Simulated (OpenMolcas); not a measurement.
# Ru³⁺ among point charges: CASSCF and CASPT2 levels and susceptibility, part 2 of 2

How does a field of 6 point charges split the states of Ru³⁺, and what χT follows?

OpenMolcas 26.06; ANO-RCC-VTZP, DKH2, active space 5 electrons in 5 orbitals (4d), orbitals: per spin and parity. Surroundings: 6 point charges of -1.1 e arranged as an octahedron (Oh), 1.81 Å from the ion. Earlier steps stand in the parts before.

**7. CASPT2: IPEA 0.25, imaginary shift 0.1 (closed shells correlated: 4s 4p)**

File a.inp:

```
>>> COPY JOB001 $Project.JobIph
&CASPT2
Multistate=1 1
Frozen=8 6
IPEA=0.25
Imaginary=0.1
MaxIter=60
WThr=0.0 0.3 0.05
PrWF=0.5
NoMix
>>> COPY JOB002 $Project.JobIph
&CASPT2
Multistate=24 1 2 3 4 5 6 7 8 9 10 11 12 13 14 15 16 17 18 19 20 21 22
23 24
NoMult
Frozen=8 6
IPEA=0.25
Imaginary=0.1
MaxIter=60
WThr=0.0 0.3 0.05
PrWF=0.5
NoMix
>>> COPY JOB003 $Project.JobIph
&CASPT2
Multistate=75 1 2 3 4 5 6 7 8 9 10 11 12 13 14 15 16 17 18 19 20 21 22
23 24 25 26 27 28 29 30 31 32 33 34 35 36 37 38 39 40 41 42 43 44 45 46
47 48 49 50 51 52 53 54 55 56 57 58 59 60 61 62 63 64 65 66 67 68 69 70
71 72 73 74 75
NoMult
Frozen=8 6
IPEA=0.25
Imaginary=0.1
MaxIter=60
WThr=0.0 0.3 0.05
PrWF=0.5
NoMix
```

Started as:

```
> OMP_NUM_THREADS=1 MOLCAS_MEM=1689 MOLCAS_PROJECT=a pymolcas a.inp > a.log
```

The log of the run:

```text
Orbital specifications:
      -----------------------

      Symmetry species                           1   2
                                                ag  au
      Frozen orbitals                            8   6
      Inactive orbitals                          1   3
      Active orbitals                            5   0
      Secondary orbitals                        22  23
      Deleted orbitals                           0   0
      Number of basis functions                 36  32
Type of calculation                        SS-CASPT2
      Fock operator                              state-specific
      IPEA shift                                 0.25
      Real shift                                 0.00
      Imaginary shift                            0.10
      The input orbitals will be transformed to quasi-canonical
Reference energy:       -4531.3936336252
      E2 (Non-variational):      -0.3634239784
      Shift correction:          -0.0001254921
      E2 (Variational):          -0.3635494705
      Total energy:           -4531.7571830957
      Residual norm:              0.0000004795
      Reference weight:           0.94184
      Contributions to the CASPT2 correlation energy
      Active & Virtual Only:         -0.0648717742
      One Inactive Excited:          -0.1869167931
      Two Inactive Excited:          -0.1116354111
::    CASPT2 Root  1     Total energy:  -4531.75718310
Orbital specifications:
      -----------------------

      Symmetry species                           1   2
                                                ag  au
      Frozen orbitals                            8   6
      Inactive orbitals                          1   3
      Active orbitals                            5   0
      Secondary orbitals                        22  23
      Deleted orbitals                           0   0
      Number of basis functions                 36  32
Type of calculation                        SS-CASPT2
      Fock operator                              state-specific
      IPEA shift                                 0.25
      Real shift                                 0.00
      Imaginary shift                            0.10
      The input orbitals will be transformed to quasi-canonical
Reference energy:       -4531.2957287303
      E2 (Non-variational):      -0.3772640760
      Shift correction:          -0.0001554939
      E2 (Variational):          -0.3774195700
      Total energy:           -4531.6731483003
      Residual norm:              0.0000001919
      Reference weight:           0.93803
      Contributions to the CASPT2 correlation energy
      Active & Virtual Only:         -0.0766736214
      One Inactive Excited:          -0.1849265864
      Two Inactive Excited:          -0.1156638682
Reference energy:       -4531.2957287303
      E2 (Non-variational):      -0.3772826809
      Shift correction:          -0.0001555670
      E2 (Variational):          -0.3774382479
      Total energy:           -4531.6731669782
      Residual norm:              0.0000001907
      Reference weight:           0.93802
      Contributions to the CASPT2 correlation energy
      Active & Virtual Only:         -0.0766886639
      One Inactive Excited:          -0.1849279671
      Two Inactive Excited:          -0.1156660499
::    CASPT2 Root  1     Total energy:  -4531.67314830
::    CASPT2 Root  2     Total energy:  -4531.67316698
::    CASPT2 Root  3     Total energy:  -4531.67188470
::    CASPT2 Root  4     Total energy:  -4531.65951692
::    CASPT2 Root  5     Total energy:  -4531.65952456
::    CASPT2 Root  6     Total energy:  -4531.65954215
::    CASPT2 Root  7     Total energy:  -4531.64905225
::    CASPT2 Root  8     Total energy:  -4531.64894237
::    CASPT2 Root  9     Total energy:  -4531.64647380
::    CASPT2 Root 10     Total energy:  -4531.63839741
::    CASPT2 Root 11     Total energy:  -4531.63837938
::    CASPT2 Root 12     Total energy:  -4531.63827024
::    CASPT2 Root 13     Total energy:  -4531.62731175
::    CASPT2 Root 14     Total energy:  -4531.62744825
::    CASPT2 Root 15     Total energy:  -4531.60660233
::    CASPT2 Root 16     Total energy:  -4531.60618795
::    CASPT2 Root 17     Total energy:  -4531.60584226
::    CASPT2 Root 18     Total energy:  -4531.57492668
::    CASPT2 Root 19     Total energy:  -4531.57487901
::    CASPT2 Root 20     Total energy:  -4531.57472158
::    CASPT2 Root 21     Total energy:  -4531.57697485
::    CASPT2 Root 22     Total energy:  -4531.55552303
::    CASPT2 Root 23     Total energy:  -4531.55551928
::    CASPT2 Root 24     Total energy:  -4531.55450272
Orbital specifications:
      -----------------------

      Symmetry species                           1   2
                                                ag  au
      Frozen orbitals                            8   6
      Inactive orbitals                          1   3
      Active orbitals                            5   0
      Secondary orbitals                        22  23
      Deleted orbitals                           0   0
      Number of basis functions                 36  32
Type of calculation                        SS-CASPT2
      Fock operator                              state-specific
      IPEA shift                                 0.25
      Real shift                                 0.00
      Imaginary shift                            0.10
      The input orbitals will be transformed to quasi-canonical
Reference energy:       -4531.2623309141
      E2 (Non-variational):      -0.3787269241
      Shift correction:          -0.0001465207
      E2 (Variational):          -0.3788734448
      Total energy:           -4531.6412043589
      Residual norm:              0.0000000446
      Reference weight:           0.93844
      Contributions to the CASPT2 correlation energy
      Active & Virtual Only:         -0.0784483654
      One Inactive Excited:          -0.1849185805
      Two Inactive Excited:          -0.1153599782
Reference energy:       -4531.2623309141
      E2 (Non-variational):      -0.3787417651
      Shift correction:          -0.0001465505
      E2 (Variational):          -0.3788883156
      Total energy:           -4531.6412192297
      Residual norm:              0.0000000441
      Reference weight:           0.93843
      Contributions to the CASPT2 correlation energy
      Active & Virtual Only:         -0.0784564644
      One Inactive Excited:          -0.1849223983
      Two Inactive Excited:          -0.1153629023
::    CASPT2 Root  1     Total energy:  -4531.64120436
::    CASPT2 Root  2     Total energy:  -4531.64121923
::    CASPT2 Root  3     Total energy:  -4531.64148788
::    CASPT2 Root  4     Total energy:  -4531.62318479
::    CASPT2 Root  5     Total energy:  -4531.61795035
::    CASPT2 Root  6     Total energy:  -4531.61921338
::    CASPT2 Root  7     Total energy:  -4531.61922078
::    CASPT2 Root  8     Total energy:  -4531.61517481
::    CASPT2 Root  9     Total energy:  -4531.61560583
::    CASPT2 Root 10     Total energy:  -4531.61560564
::    CASPT2 Root 11     Total energy:  -4531.61049503
::    CASPT2 Root 12     Total energy:  -4531.61047003
::    CASPT2 Root 13     Total energy:  -4531.59728087
::    CASPT2 Root 14     Total energy:  -4531.59214294
::    CASPT2 Root 15     Total energy:  -4531.59202833
::    CASPT2 Root 16     Total energy:  -4531.59203965
::    CASPT2 Root 17     Total energy:  -4531.59332056
::    CASPT2 Root 18     Total energy:  -4531.59362000
::    CASPT2 Root 19     Total energy:  -4531.59282241
::    CASPT2 Root 20     Total energy:  -4531.59289286
::    CASPT2 Root 21     Total energy:  -4531.59289466
::    CASPT2 Root 22     Total energy:  -4531.57889047
::    CASPT2 Root 23     Total energy:  -4531.57894047
::    CASPT2 Root 24     Total energy:  -4531.57892058
::    CASPT2 Root 25     Total energy:  -4531.57365401
::    CASPT2 Root 26     Total energy:  -4531.56663427
::    CASPT2 Root 27     Total energy:  -4531.56615466
::    CASPT2 Root 28     Total energy:  -4531.56627658
::    CASPT2 Root 29     Total energy:  -4531.56904265
::    CASPT2 Root 30     Total energy:  -4531.56908766
```

Time for this run: 12 s (1 thread of Arm Neoverse V2, shared host).

SS-CASPT2: lowest energy less the reference's lowest, -0.3635 hartree; reference weights 0.925 to 0.942.

Spin-free states, with their symmetry labels:

| state | degeneracy | E (cm-1) | free-ion L (%) |
| --- | --- | --- | --- |
| 6A1 | 1 | 0 | S (100) |
| 4T1 | 3 | 18535 | G (65) |
| 4T2 | 3 | 21433 | G (84) |
| 4E | 2 | 23744 | G (100) |
| 4A1 | 1 | 24298 | G (100) |
| 2T2 | 3 | 25433 | I (42) |
| 4T2 | 3 | 26081 | D (81) |
| 4E | 2 | 28488 | D (100) |
| 2A2 | 1 | 29409 | I (66) |
| 2T1 | 3 | 30373 | I (71) |
| 2T2 | 3 | 31104 | I (66) |
| 2E | 2 | 32197 | I (68) |
| 4T1 | 3 | 33135 | P (64) |
| 2A1 | 1 | 35094 | I (99) |
| 2E | 2 | 35931 | D (53) |
| 2T1 | 3 | 36063 | F (48) |
| 2T2 | 3 | 36238 | I (55) |
| 2T2 | 3 | 39125 | G (47) |
| 4A2 | 1 | 39551 | F (100) |
| 4T1 | 3 | 40019 | F (90) |
| 2A1 | 1 | 40280 | G (96) |
| 2E | 2 | 41287 | G (74) |
| 2T1 | 3 | 41882 | H (72) |
| 2T2 | 3 | 42451 | F (76) |

With spin-orbit coupling:

| E (cm-1) | Degeneracy | Label | 2S+1 | g |
| --- | --- | --- | --- | --- |
| 0 | 2 | Γ7 | 6 | 3.33 3.33 3.33 |
| 0 | 4 | Γ8 | 6 |  |
| 17930 | 2 | Γ7 | 4 | 2.39 2.39 2.39 |
| 18330 | 4 | Γ8 | 4 |  |
| 18530 | 4 | Γ8 | 4 |  |
| 18810 | 2 | Γ6 | 4 | 2.84 2.84 2.84 |
| 20870 | 2 | Γ7 | 4 | 1.91 1.91 1.91 |
| 21160 | 4 | Γ8 | 4 |  |
| 21660 | 2 | Γ6 | 4 | 3.87 3.87 3.87 |
| 21730 | 4 | Γ8 | 4 |  |
| 23650 | 2 | Γ7 | 4 | 2.18 2.18 2.18 |
| 23660 | 4 | Γ8 | 4 |  |
| 23780 | 2 | Γ6 | 4 | 1.28 1.28 1.28 |
| 24250 | 4 | Γ8 | 4 |  |
| 24800 | 2 | Γ7 | 2 | 2.64 2.64 2.64 |
| 25500 | 4 | Γ8 | 4 |  |
| 25640 | 2 | Γ6 | 4 | 2.36 2.36 2.36 |
| 25950 | 4 | Γ8 | 2 |  |
| 26750 | 4 | Γ8 | 4 |  |
| 26780 | 2 | Γ7 | 4 | 3.68 3.68 3.68 |
| 28300 | 2 | Γ7 | 4 | 2.04 2.04 2.04 |
| 28370 | 4 | Γ8 | 4 |  |
| 28580 | 2 | Γ6 | 4 | 1.41 1.41 1.41 |
| 30030 | 2 | Γ7 | 2 | 3.33 3.33 3.33 |

Powder χT (cm³ K/mol): 4.35 at 2 K, 4.36 at 5 K, 4.37 at 10 K, 4.37 at 20 K, 4.37 at 50 K, 4.37 at 100 K, 4.37 at 150 K, 4.37 at 200 K, 4.37 at 250 K, 4.37 at 300 K.

A ligand-field fit to the states below 45000 cm-1 gives 10Dq = 7953 cm-1, B = 703 cm-1 and C = 3375 cm-1 (C/B = 4.80), with a deviation of 497 cm-1.

**8. The methods side by side**

A. CASSCF
B. SS-CASPT2, IPEA 0.25, imaginary shift 0.1 (closed shells correlated: 4s 4p)

```csv
method,ground state,first gap with spin-orbit (cm-1),χT at 300 K
A,6A1,0.3,4.37
B,6A1,0.5,4.37
```

**9. What came out**

The summary covers parts 1 to 2.

| quantity | value |
| --- | --- |
| method | SS-CASPT2, IPEA 0.25, imaginary shift 0.1 (closed shells correlated: 4s 4p) |
| spin-free ground state | 6A1, 1-fold in its orbital part |
| lowest level | 2-fold Γ7, g = 3.33, 3.33, 3.33 |
| next level | 0.5 cm⁻¹ |
| χT at 300 K | 4.37 cm³ K/mol |
| effective moment at 300 K | 5.91 μB |

Cost by method:

```
                                              method  time of its own steps  time with the reference
                                           A. CASSCF                   22 s                     22 s
B. SS-CASPT2, IPEA 0.25, imaginary shift 0.1, +4s 4p                   12 s                     34 s
```

Times are of one thread on a shared host.

In words: The spin-free ground state (6A1) comes to 100 % from free-ion S terms and keeps the highest spin of the shell. χT at 300 K is 4.37, against 4.39 cm³ K/mol for the spin alone, as a half-filled shell (L = 0) has no orbital moment. An active space of the d shell alone favours high spin; real ions in strong fields can be low spin. A ligand-field fit to the states below 45000 cm-1 gives 10Dq = 7953 cm-1, B = 703 cm-1 and C = 3375 cm-1 (C/B = 4.80), with a deviation of 497 cm-1. CASPT2 does not keep the components of a term degenerate, and the means are used. The field of point charges can differ much from that of real complexes. With metal d orbitals alone active, the gaps between spin states are rough; where two lie within a few thousand cm-1, their order is open. Point charges carry no covalency, so the field is a model and not that of real ligands.
